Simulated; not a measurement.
**Sb: candidate structures**

3 trial structures of Sb are relaxed, then compared.

Method: DFT PBE, scalar-relativistic, plane waves, PAW.

## Step 1: Starting point

Symmetry: P6_3/mmc, No. 194, hexagonal system. Conventional cell: a = 3.369 Å, b = 3.369 Å, c = 5.330 Å, α = 90.00°, β = 90.00°, γ = 120.00°. Around Sb (site symmetry -6m2) lie 12 Sb at 3.30 to 3.37 Å.

As a file:

```cif
data_structure
_symmetry_space_group_name_H-M 'P 1'
_symmetry_Int_Tables_number 1
_cell_length_a 3.3690
_cell_length_b 3.3690
_cell_length_c 5.3300
_cell_angle_alpha 90.000
_cell_angle_beta 90.000
_cell_angle_gamma 120.000
_cell_volume 52.39
loop_
_atom_site_label
_atom_site_type_symbol
_atom_site_fract_x
_atom_site_fract_y
_atom_site_fract_z
_atom_site_occupancy
Sb1 Sb 0.33333 0.66667 0.25000 1
Sb2 Sb 0.66667 0.33333 0.75000 1
```

This is candidate A: structure reported for this formula (P6_3/mmc, No. 194).

## Step 2: Probe: one point at the start (candidate A)

Contents of input.yaml:

```yaml
crystal:
  lattice:
    - [3.3690001795, 0.0, 0.0]
    - [-1.6845000898, 2.9176397408, 0.0]
    - [0.0, 0.0, 5.33]
  atoms:
    - { symbol: Sb, position: [0.3333333333, 0.6666666667, 0.25] }
    - { symbol: Sb, position: [0.6666666667, 0.3333333333, 0.75] }
basis:
  ecutwfc: 420
kpoints:
  mp_grid: { grid: [6, 6, 4] }
hamiltonian:
  xc: pbe
scf:
  occupations: { method: gaussian, width: 0.1 }
  lower_state_search: "off"
output:
  forces: true
  stress: true
  eigenvalues: true
```

Output (excerpt; [...] marks lines left out):

```text
[...]
SCF converged after 6 iterations
Free energy (F): -12968.450687 eV
[...]
E sigma→0 (E₀):  -12968.449755 eV
Entropy (-TS):   -0.001865 eV (-0.932 meV/atom)
Fermi energy:    12.088101 eV
[...]
--- Forces (eV/Å), atoms counted from 1 ---
  atom   1  Sb    -0.00000000     0.00000000     0.00000000
  atom   2  Sb     0.00000000    -0.00000000     0.00000000
[...]
--- Stress (GPa, compression-positive) ---
       -0.201289       0.000000       0.000000
        0.000000      -0.201289       0.000000
        0.000000       0.000000      10.422636
  P = ⅓ Tr σ = 3.3400 GPa (33.400 kbar)
--- Band table (eV; the first three rows and the last of 21) ---
  k-point 0: bands = ["-17.1953", "-17.1953", "-17.1902", "-17.1902", "-17.1818", "-17.1776", "-17.1724", "-17.1724", "-17.1089", "-17.1089", "-1.0167", "3.2183", "6.2121", "15.4742", "15.4742", "17.2769", "17.2769", "18.2242", "19.6745"]
[...]
```

Run time: 0.63 s. Hardware: 1 thread of an x86-64 CPU, shared host; peak memory 0.33 GiB.

From the probe: pressure 3.3 GPa, largest force 0.00 eV/Å, gap on this mesh none (metal). The gap decides the next run's mesh: 18×18×10 points.

## Step 3: Full relaxation (candidate A)

input.yaml: that of step 2 with these lines changed.

```diff
@@ -11,3 +11,3 @@
 kpoints:
-  mp_grid: { grid: [6, 6, 4] }
+  mp_grid: { grid: [18, 18, 10] }
 hamiltonian:
@@ -16,3 +16,2 @@
   occupations: { method: gaussian, width: 0.1 }
-  lower_state_search: "off"
 output:
@@ -21 +20,6 @@
   eigenvalues: true
+relax:
+  adjacent_minimum: "off"
+  f_tol: 0.01
+  max_steps: 80
+  cell: { stress_tol: 0.05 }
```

Output:

```text
Warning: RAYON_NUM_THREADS=1 ignored (pool sized by the plan → 1); use --threads N
Engine: dft, x86_64-unknown-linux-gnu
Pseudopotentials: kind: paw
Pseudopotential: Sb, paw, valence charge 15, recommended cutoff 420 eV (normal), Sb.paw
Functional definition: PBE
  parameter kappa = 0.804
  parameter beta = 0.06672455060314922
  exchange = pbe_x(kappa = kappa, mu = beta*pi^2/3)
  correlation = pbe_c(beta = beta)
Crystal: 2 atoms, lattice volume = 52.391 Å³
Basis set: ecut = 420 eV, 1037 PW (Γ), exchange–correlation on 48×48×72 points (8 copies of the dense FFT grid, shifted against one another)
Bands: 19, of which v1, the nominal top of the filled ones, is band 15 counted from 1 (14 counted from 0)
Symmetry: 24 space group operations
Space group: P63/mmc (ITA 194), of the structure as read, at distance tolerance 3.7e-5 Å
k-points: 222 of 3240
Non-local potential: Sb, projectors of the file, l = 0: 2, l = 1: 2, l = 2: 2, l = 3: 2
PAW form: soft (Blöchl's): semilocal exchange-correlation on the pseudo side does not see the compensation charge
PAW one-centre angular grid: Sb, 590 points (default); XC on 64 Gauss nodes
Initial density: superposition of atomic densities (neutral atoms: chi_scale 0, normalization atom), corrected by the library's trained network
Initial wavefunctions: pseudopotential atomic-orbital guess
Functional: x = pbe(κ = 0.804, μ = 0.2195149727645171), c = pbe(β = 0.06672455060314922)
SCF iter   1: F=—  HF=-12968.390747 eV  |F-HF|=—  |Δ(HF+E_count)|=         —  Δρ=1.43e-3  dr2=6.51e-4  ethr=1.77e-3  ⟨swp⟩=5.6  Hψ=20351  notcnv=0
preconditioner: auto → Kerker (q_TF=auto, 2.486 Å⁻¹)  [metal: Δε(μ)=0.019 eV  Ē_g=8.641 eV  σ=0.100 eV  W_gap=0.10  n_scr=22 (ndim 8)  ℏωp=16.2 eV  f_vac=0.000  D(μ)=1.46/eV (n_scr^D=8)]
SCF iter   2: F=—  HF=-12968.389733 eV  |F-HF|=—  |Δ(HF+E_count)|=   1.01e-3  Δρ=9.42e-4  dr2=2.90e-4  ethr=2.17e-6  ⟨swp⟩=2.1  Hψ=9264  notcnv=0
SCF iter   3: F=—  HF=-12968.389880 eV  |F-HF|=—  |Δ(HF+E_count)|=   1.46e-4  Δρ=5.01e-4  dr2=9.21e-5  ethr=9.68e-7  ⟨swp⟩=1.9  Hψ=5191  notcnv=0
SCF iter   4: F=—  HF=-12968.389936 eV  |F-HF|=—  |Δ(HF+E_count)|=   5.68e-5  Δρ=1.31e-4  dr2=4.52e-6  ethr=3.07e-7  ⟨swp⟩=2.3  Hψ=5976  notcnv=0
SCF iter   5: F=—  HF=-12968.389935 eV  |F-HF|=—  |Δ(HF+E_count)|=   1.10e-6  Δρ=3.28e-5  dr2=3.50e-7  ethr=1.51e-8  ⟨swp⟩=2.0  Hψ=7458  notcnv=0
SCF iter   6: F=-12968.389935 eV  HF=-12968.389935 eV  |F-HF|=7.98e-9  |Δ(HF+E_count)|=   9.34e-8  Δρ=4.84e-6  dr2=1.29e-8  ethr=3.33e-10  ⟨swp⟩=6.4  Hψ=19060  notcnv=0
SCF 1 converged in 6 iterations: F = -12968.389935 eV  dr2 = 1.29e-8
relax step   1: F+E_penalty+E_count = -12968.38993522 eV  Δ(F+E_penalty+E_count) = +0.000e0 eV  max|allowed force component| = 1.619e-17 eV/Å  Δτ_max = 0.0000 Å  P = +3.091 GPa  Ω = 52.391 Å³  (6 SCF iters, dr2 threshold 1.00e-7 eV, accepted)
Crystal: 2 atoms, lattice volume = 56.294 Å³
Basis set: ecut = 420 eV, 1099 PW (Γ), exchange–correlation on 48×48×72 points (8 copies of the dense FFT grid, shifted against one another)
Initial density: handed on by an earlier stage of this run
Initial wavefunctions: those handed on with the density
iter 1 solved again at ethr=1.03e-6 eV; its pass at ethr=3.10e-3 eV (dr2=3.10e-4 eV) is discarded
SCF iter   1: F=—  HF=-12968.411533 eV  |F-HF|=—  |Δ(HF+E_count)|=         —  Δρ=6.47e-4  dr2=1.95e-4  ethr=1.03e-6  ⟨swp⟩=3.0  Hψ=29906  notcnv=0
preconditioner: auto → Kerker (q_TF=auto, 2.457 Å⁻¹)  [metal: Δε(μ)=0.022 eV  Ē_g=8.296 eV  σ=0.100 eV  W_gap=0.12  n_scr=22 (ndim 8)  ℏωp=15.7 eV  f_vac=0.000  D(μ)=1.45/eV (n_scr^D=8)]
SCF iter   2: F=—  HF=-12968.411609 eV  |F-HF|=—  |Δ(HF+E_count)|=   7.65e-5  Δρ=4.23e-4  dr2=9.58e-5  ethr=6.52e-7  ⟨swp⟩=1.0  Hψ=4218  notcnv=0
SCF iter   3: F=—  HF=-12968.411655 eV  |F-HF|=—  |Δ(HF+E_count)|=   4.57e-5  Δρ=7.38e-5  dr2=4.59e-6  ethr=3.19e-7  ⟨swp⟩=2.0  Hψ=5283  notcnv=0
SCF iter   4: F=—  HF=-12968.411657 eV  |F-HF|=—  |Δ(HF+E_count)|=   1.40e-6  Δρ=2.74e-5  dr2=3.16e-7  ethr=1.53e-8  ⟨swp⟩=3.0  Hψ=7576  notcnv=0
SCF iter   5: F=-12968.411657 eV  HF=-12968.411657 eV  |F-HF|=1.17e-9  |Δ(HF+E_count)|=   5.55e-8  Δρ=8.92e-6  dr2=4.56e-8  ethr=6.67e-10  ⟨swp⟩=5.7  Hψ=18132  notcnv=0
SCF 2 converged in 5 iterations: F = -12968.411657 eV  dr2 = 4.56e-8
relax step   2: F+E_penalty+E_count = -12968.41165653 eV  Δ(F+E_penalty+E_count) = -2.172e-2 eV  max|allowed force component| = 6.939e-18 eV/Å  Δτ_max = 0.0000 Å  P = -1.489 GPa  Ω = 56.294 Å³  energy of the carried Pulay correction = -9.473e-4 eV  (5 SCF iters, dr2 threshold 2.00e-7 eV, accepted)
Crystal: 2 atoms, lattice volume = 55.128 Å³
iter 1 solved again at ethr=8.93e-8 eV; its pass at ethr=3.10e-3 eV (dr2=2.68e-5 eV) is discarded
SCF iter   1: F=—  HF=-12968.420621 eV  |F-HF|=—  |Δ(HF+E_count)|=         —  Δρ=2.08e-4  dr2=2.05e-5  ethr=8.93e-8  ⟨swp⟩=3.0  Hψ=30285  notcnv=0
preconditioner: auto → Kerker (q_TF=auto, 2.465 Å⁻¹)  [metal: Δε(μ)=0.014 eV  Ē_g=8.403 eV  σ=0.100 eV  W_gap=0.08  n_scr=22 (ndim 8)  ℏωp=15.8 eV  f_vac=0.000  D(μ)=1.36/eV (n_scr^D=2)]
SCF iter   2: F=—  HF=-12968.420621 eV  |F-HF|=—  |Δ(HF+E_count)|=   5.74e-7  Δρ=1.41e-4  dr2=1.05e-5  ethr=6.82e-8  ⟨swp⟩=1.0  Hψ=4224  notcnv=0
SCF iter   3: F=—  HF=-12968.420625 eV  |F-HF|=—  |Δ(HF+E_count)|=   4.37e-6  Δρ=2.41e-5  dr2=4.34e-7  ethr=3.51e-8  ⟨swp⟩=1.4  Hψ=4308  notcnv=0
SCF iter   4: F=-12968.420626 eV  HF=-12968.420626 eV  |F-HF|=4.43e-9  |Δ(HF+E_count)|=   1.78e-7  Δρ=6.50e-6  dr2=1.61e-8  ethr=6.67e-10  ⟨swp⟩=6.1  Hψ=17836  notcnv=0
SCF 3 converged in 4 iterations: F = -12968.420626 eV  dr2 = 1.61e-8
relax step   3: F+E_penalty+E_count = -12968.42062566 eV  Δ(F+E_penalty+E_count) = -8.969e-3 eV  max|allowed force component| = 5.089e-17 eV/Å  Δτ_max = 0.0000 Å  P = -0.335 GPa  Ω = 55.128 Å³  energy of the carried Pulay correction = -6.716e-4 eV  (4 SCF iters, dr2 threshold 2.00e-7 eV, accepted)
Crystal: 2 atoms, lattice volume = 54.594 Å³
iter 1 solved again at ethr=3.74e-7 eV; its pass at ethr=3.10e-3 eV (dr2=1.12e-4 eV) is discarded
SCF iter   1: F=—  HF=-12968.423864 eV  |F-HF|=—  |Δ(HF+E_count)|=         —  Δρ=3.22e-4  dr2=6.86e-5  ethr=3.74e-7  ⟨swp⟩=2.5  Hψ=28103  notcnv=0
preconditioner: auto → Kerker (q_TF=auto, 2.469 Å⁻¹)  [metal: Δε(μ)=0.019 eV  Ē_g=8.457 eV  σ=0.100 eV  W_gap=0.10  n_scr=22 (ndim 8)  ℏωp=15.9 eV  f_vac=0.000  D(μ)=1.07/eV (n_scr^D=2)]
SCF iter   2: F=—  HF=-12968.423857 eV  |F-HF|=—  |Δ(HF+E_count)|=   7.00e-6  Δρ=2.20e-4  dr2=3.32e-5  ethr=2.29e-7  ⟨swp⟩=1.0  Hψ=4219  notcnv=0
SCF iter   3: F=—  HF=-12968.423855 eV  |F-HF|=—  |Δ(HF+E_count)|=   2.15e-6  Δρ=2.84e-5  dr2=4.77e-7  ethr=1.11e-7  ⟨swp⟩=2.0  Hψ=5133  notcnv=0
SCF iter   4: F=-12968.423855 eV  HF=-12968.423855 eV  |F-HF|=6.93e-9  |Δ(HF+E_count)|=   2.19e-7  Δρ=5.66e-6  dr2=1.70e-8  ethr=6.67e-10  ⟨swp⟩=6.3  Hψ=19145  notcnv=0
SCF 4 converged in 4 iterations: F = -12968.423855 eV  dr2 = 1.70e-8
relax step   4: F+E_penalty+E_count = -12968.42385492 eV  Δ(F+E_penalty+E_count) = -3.229e-3 eV  max|allowed force component| = 7.401e-17 eV/Å  Δτ_max = 0.0000 Å  P = +0.254 GPa  Ω = 54.594 Å³  energy of the carried Pulay correction = -5.437e-4 eV  (4 SCF iters, dr2 threshold 2.00e-7 eV, accepted)
Crystal: 2 atoms, lattice volume = 54.745 Å³
iter 1 solved again at ethr=1.66e-8 eV; its pass at ethr=3.10e-3 eV (dr2=4.98e-6 eV) is discarded
SCF iter   1: F=—  HF=-12968.424146 eV  |F-HF|=—  |Δ(HF+E_count)|=         —  Δρ=8.95e-5  dr2=5.96e-6  ethr=1.66e-8  ⟨swp⟩=3.0  Hψ=27301  notcnv=0
preconditioner: auto → Kerker (q_TF=auto, 2.468 Å⁻¹)  [metal: Δε(μ)=0.019 eV  Ē_g=8.446 eV  σ=0.100 eV  W_gap=0.11  n_scr=22 (ndim 8)  ℏωp=15.9 eV  f_vac=0.000  D(μ)=1.01/eV (n_scr^D=2)]
SCF iter   2: F=—  HF=-12968.424141 eV  |F-HF|=—  |Δ(HF+E_count)|=   5.48e-6  Δρ=5.99e-5  dr2=2.78e-6  ethr=1.66e-8  ⟨swp⟩=1.0  Hψ=4223  notcnv=0
SCF iter   3: F=-12968.424140 eV  HF=-12968.424140 eV  |F-HF|=1.11e-8  |Δ(HF+E_count)|=   5.90e-7  Δρ=7.16e-6  dr2=1.78e-8  ethr=6.67e-10  ⟨swp⟩=4.1  Hψ=19799  notcnv=0
SCF 5 converged in 3 iterations: F = -12968.424140 eV  dr2 = 1.78e-8
relax step   5: F+E_penalty+E_count = -12968.42414017 eV  Δ(F+E_penalty+E_count) = -2.853e-4 eV  max|allowed force component| = 2.776e-17 eV/Å  Δτ_max = 0.0000 Å  P = +0.097 GPa  Ω = 54.745 Å³  energy of the carried Pulay correction = -5.801e-4 eV  (3 SCF iters, dr2 threshold 2.00e-7 eV, accepted)
Crystal: 2 atoms, lattice volume = 54.826 Å³
iter 1 solved again at ethr=3.70e-9 eV; its pass at ethr=3.10e-3 eV (dr2=1.11e-6 eV) is discarded
SCF iter   1: F=—  HF=-12968.424152 eV  |F-HF|=—  |Δ(HF+E_count)|=         —  Δρ=1.30e-5  dr2=7.06e-8  ethr=3.70e-9  ⟨swp⟩=3.6  Hψ=26449  notcnv=0
preconditioner: auto → Kerker (q_TF=auto, 2.467 Å⁻¹)  [metal: Δε(μ)=0.019 eV  Ē_g=8.438 eV  σ=0.100 eV  W_gap=0.10  n_scr=22 (ndim 8)  ℏωp=15.9 eV  f_vac=0.000  D(μ)=1.01/eV (n_scr^D=2)]
SCF iter   2: F=—  HF=-12968.424147 eV  |F-HF|=—  |Δ(HF+E_count)|=   4.89e-6  Δρ=8.59e-6  dr2=3.52e-8  ethr=2.35e-10  ⟨swp⟩=2.0  Hψ=5329  notcnv=0
SCF iter   3: F=-12968.424147 eV  HF=-12968.424147 eV  |F-HF|=4.73e-10  |Δ(HF+E_count)|=   1.66e-8  Δρ=1.48e-6  dr2=1.66e-9  ethr=8.88e-11  ⟨swp⟩=5.1  Hψ=17070  notcnv=0
SCF 6 converged in 3 iterations: F = -12968.424147 eV  dr2 = 1.66e-9
relax step   6: F+E_penalty+E_count = -12968.42414687 eV  Δ(F+E_penalty+E_count) = -6.693e-6 eV  max|allowed force component| = 5.320e-17 eV/Å  Δτ_max = 0.0000 Å  P = +0.005 GPa  Ω = 54.826 Å³  energy of the carried Pulay correction = -5.998e-4 eV  (3 SCF iters, dr2 threshold 2.67e-8 eV, accepted)
Basis set: ecut = 420 eV, 1099 PW (Γ), exchange–correlation on 48×48×80 points (8 copies of the dense FFT grid, shifted against one another)
Initial wavefunctions: pseudopotential atomic-orbital guess (no wavefunctions were taken with the density)
iter 1 solved again at ethr=2.52e-7 eV; its pass at ethr=3.10e-3 eV (dr2=7.57e-5 eV) is discarded
SCF iter   1: F=—  HF=-12968.424658 eV  |F-HF|=—  |Δ(HF+E_count)|=         —  Δρ=4.78e-5  dr2=1.43e-7  ethr=2.52e-7  ⟨swp⟩=3.0  Hψ=30623  notcnv=0
SCF iter   2: F=—  HF=-12968.424657 eV  |F-HF|=—  |Δ(HF+E_count)|=   1.60e-6  Δρ=2.47e-5  dr2=3.50e-8  ethr=4.78e-10  ⟨swp⟩=2.2  Hψ=7529  notcnv=0
SCF iter   3: F=—  HF=-12968.424657 eV  |F-HF|=—  |Δ(HF+E_count)|=   2.33e-7  Δρ=2.56e-6  dr2=8.70e-10  ethr=1.17e-10  ⟨swp⟩=2.7  Hψ=7377  notcnv=0
SCF iter   4: F=—  HF=-12968.424657 eV  |F-HF|=—  |Δ(HF+E_count)|=   2.16e-9  Δρ=5.09e-7  dr2=1.57e-10  ethr=2.90e-12  ⟨swp⟩=2.0  Hψ=7420  notcnv=0
SCF iter   5: F=-12968.424657 eV  HF=-12968.424657 eV  |F-HF|=3.64e-12  |Δ(HF+E_count)|=  9.09e-12  Δρ=9.86e-8  dr2=7.40e-12  ethr=1.00e-12  ⟨swp⟩=5.1  Hψ=18961  notcnv=0
SCF 7 converged in 5 iterations: F = -12968.424657 eV  dr2 = 7.40e-12
relax step   7: F+E_penalty+E_count = -12968.42465705 eV  Δ(F+E_penalty+E_count) = -5.102e-4 eV  max|allowed force component| = 4.742e-17 eV/Å  Δτ_max = 0.0000 Å  P = -0.002 GPa  Ω = 54.826 Å³  stress off target by 3.03e-3 GPa  SCF on the basis re-selected at this cell (its energy is not comparable with the rows above)  (5 SCF iters)
basis re-selected at this cell: Δ(F+E_penalty+E_count) = -5.102e-4 eV, ΔP = -0.007 GPa vs the last step (what re-selecting the basis moved, of the pressure what is left beyond the Pulay correction that the steps carried, after the strain that the cell walked since its last selection, with what the two solves' SCF thresholds leave and, on support functions, any second-order correction that the steps lacked; it is no measure of the basis error at this ecutwfc). The dense FFT grid was sized anew with the basis: this SCF ran on 24×24×40 points, the steps before it on 24×24×36, so part of this shift can come from that change (see relax.cell in the input reference). This SCF's stress stands 3.03e-3 GPa from its target on what of the cell is left free (relax.cell.stress_tol is 5.00e-2 GPa) and its largest allowed force component is 4.74e-17 eV/Å (relax.f_tol is 1.00e-2 eV/Å): within both
SCF converged after 5 iterations
Free energy (F): -12968.424657 eV
Harris-Foulkes:  -12968.424657 eV  (|F-HF|=3.64e-12)
Internal energy: -12968.419584 eV  (E = F + TS)
E sigma→0 (E₀):  -12968.422121 eV
Entropy (-TS):   -0.005073 eV (-2.536 meV/atom)
Fermi energy:    11.453915 eV
--- Per-component energies (eV) ---
  E_band       = -296.608261
  E_kinetic    = 412.563161
  E_local      = -2895.453492  (includes V_loc(G=0)·N_el)
  E_nonlocal   = 722.668465
  E_hartree    = 1320.555055
  E_xc         = -276.861142
  E_vxc        = -192.397058  (∫ρ·V_xc dr)
  E_paw        = -9148.598692  (= ΣΔE_a)
  E_vpaw       = -985.099513  (= ΣTr[D̂ρ^β])
  E_aug_tail   = -0.000003  (compensation charges beyond the density's cutoff)
  E_ewald      = -3103.292935
  E_smearing   = -0.005073  (= −TS)
  E_closure    = 0.000000  (closes the sum)
  Σ components = -12968.424657   (vs F -12968.424657, Δ=0.00e0)
--- Forces (eV/Å), atoms counted from 1 ---
  atom   1  Sb    -0.00000000    -0.00000000    -0.00000000
  atom   2  Sb     0.00000000     0.00000000     0.00000000
  max |Σ_I F_I| component: 4.63e-18 eV/Å
--- Stress (GPa, compression-positive) ---
       -0.003029      -0.000000       0.000000
        0.000000      -0.003029       0.000000
        0.000000       0.000000      -0.000580
  P = ⅓ Tr σ = -0.0022 GPa (-0.022 kbar)
--- Band table (eV; the first three rows and the last of 222) ---
  k-point 0: bands = ["-17.9253", "-17.9143", "-17.9124", "-17.9124", "-17.9088", "-17.9088", "-17.8963", "-17.8963", "-17.8535", "-17.8535", "-1.3943", "2.1206", "5.6700", "15.0722", "15.0722", "16.4136", "16.5937", "16.5937", "19.3543"]
  k-point 1: bands = ["-17.9250", "-17.9145", "-17.9134", "-17.9134", "-17.9092", "-17.9092", "-17.8941", "-17.8941", "-17.8542", "-17.8542", "-1.3469", "1.9010", "5.9865", "15.1069", "15.1069", "15.8833", "16.5581", "16.5581", "19.3906"]
  k-point 2: bands = ["-17.9241", "-17.9152", "-17.9152", "-17.9152", "-17.9105", "-17.9105", "-17.8890", "-17.8890", "-17.8562", "-17.8562", "-1.2050", "1.3991", "6.7783", "14.6830", "15.2087", "15.2087", "16.4522", "16.4522", "19.4998"]
  k-point 221: bands = ["-17.9211", "-17.9211", "-17.8960", "-17.8960", "-17.8747", "-17.8747", "-17.8741", "-17.8741", "-17.8514", "-17.8514", "3.5906", "3.5906", "7.2648", "7.2648", "8.2291", "8.2291", "14.1875", "14.1875", "18.7724"]
--- Relaxed structure (6 steps of the walk, 6 accepted, 1 SCFs on fresh bases) ---
  F+E_penalty+E_count = -12968.42465705 eV   max|allowed force component| = 4.742e-17 eV/Å   (the final SCF, on the basis selected at the relaxed cell)
  cell:  # Å, volume = 54.8264 Å³
    - [3.3656726414458213, 2.8839024391753982e-11, 0.0]
    - [-1.682836320747886, 2.9147580082999363, 0.0]
    - [0.0, 0.0, 5.588758011149435]
  atoms:
    - { symbol: Sb, position: [0.33333333333333337, 0.6666666666666666, 0.25] }
    - { symbol: Sb, position: [0.6666666666666665, 0.3333333333333333, 0.7500000000000001] }
```

Run time: 30 s. Hardware: 1 thread of an x86-64 CPU, shared host; peak memory 0.5 GiB.

The steps of the relaxation:

| step | energy from step 1 (eV/cell) | largest force component (eV/Å) | pressure (GPa) | volume (Å³) |
| --- | --- | --- | --- | --- |
| 1 | 0.0000 | 0.0000 | 3.09 | 52.39 |
| 2 | -0.0217 | 0.0000 | -1.49 | 56.29 |
| 3 | -0.0307 | 0.0000 | -0.34 | 55.13 |
| 4 | -0.0339 | 0.0000 | 0.25 | 54.59 |
| 5 | -0.0342 | 0.0000 | 0.10 | 54.74 |
| 6 | -0.0342 | 0.0000 | 0.01 | 54.83 |
| 7 | -0.0347 | 0.0000 | 0.00 | 54.83 |

Step 1 is the start. Step 7 repeats the geometry before it on a plane-wave basis chosen anew for that cell, so its energy need not be comparable with the rows above.

|  | before | after | change |
| --- | --- | --- | --- |
| a (Å) | 3.369 | 3.366 | -0.1 % |
| b (Å) | 3.369 | 3.366 | -0.1 % |
| c (Å) | 5.330 | 5.589 | +4.9 % |
| volume (Å³/atom) | 26.20 | 27.41 | +4.6 % |
| shortest distance (Å) | 3.299 | 3.366 | +2.0 % |
| space group (0.01 Å) | P6_3/mmc | P6_3/mmc | same |

Forces and stress were held to the start's 24 operations: a distortion of lower symmetry was not tested.

## Step 4: Candidate B: structure reported for this formula (R-3m, No. 166)

The structure is trigonal, space group R-3m (No. 166). The conventional cell has a = 4.301 Å, b = 4.301 Å, c = 11.232 Å, α = 90.00°, β = 90.00°, γ = 120.00°. Sb (site symmetry 3m) has 3 Sb at 2.90 Å as nearest neighbours.

```
Sb
1.0
     2.15060    1.24165    3.74400
    -2.15060    1.24165    3.74400
     0.00000   -2.48330    3.74400
Sb
2
Direct
  0.23364 0.23364 0.23364
  0.76636 0.76636 0.76636
```

## Step 5: A first look at the start (candidate B)

Contents of input.yaml:

```yaml
crystal:
  lattice:
    - [2.150600332, 1.2416496806, 3.744]
    - [-2.150600332, 1.2416496806, 3.744]
    - [0.0, -2.4832993611, 3.744]
  atoms:
    - { symbol: Sb, position: [0.23364, 0.23364, 0.23364] }
    - { symbol: Sb, position: [0.76636, 0.76636, 0.76636] }
basis:
  ecutwfc: 420
kpoints:
  mp_grid: { grid: [6, 6, 6] }
hamiltonian:
  xc: pbe
scf:
  occupations: { method: gaussian, width: 0.1 }
  lower_state_search: "off"
output:
  forces: true
  stress: true
  eigenvalues: true
```

Output (excerpt; [...] marks lines left out):

```text
[...]
SCF converged after 6 iterations
Free energy (F): -12968.964114 eV
[...]
E sigma→0 (E₀):  -12968.963071 eV
Entropy (-TS):   -0.002086 eV (-1.043 meV/atom)
Fermi energy:    10.256424 eV
[...]
--- Forces (eV/Å), atoms counted from 1 ---
  atom   1  Sb     0.00000000     0.00000000     0.09264161
  atom   2  Sb    -0.00000000    -0.00000000    -0.09264161
[...]
--- Stress (GPa, compression-positive) ---
        3.258036       0.000000      -0.000000
        0.000000       3.258036      -0.000000
       -0.000000      -0.000000       2.924128
  P = ⅓ Tr σ = 3.1467 GPa (31.467 kbar)
--- Band table (eV; the first three rows and the last of 32) ---
  k-point 0: bands = ["-19.2705", "-19.2705", "-19.1812", "-19.1812", "-19.1554", "-19.0655", "-19.0655", "-19.0586", "-18.9826", "-18.9826", "-2.5771", "5.4176", "8.1194", "8.3843", "8.3843", "12.3076", "12.9170", "12.9170", "15.3184"]
[...]
```

It took 0.95 s on 1 thread of an x86-64 CPU, shared host; peak memory 0.36 GiB.

The probe gives pressure 3.1 GPa, largest force 0.09 eV/Å, gap on this mesh none (metal). By this gap the next run takes a mesh of 15×15×15.

(Continued in part 2 of 3.)
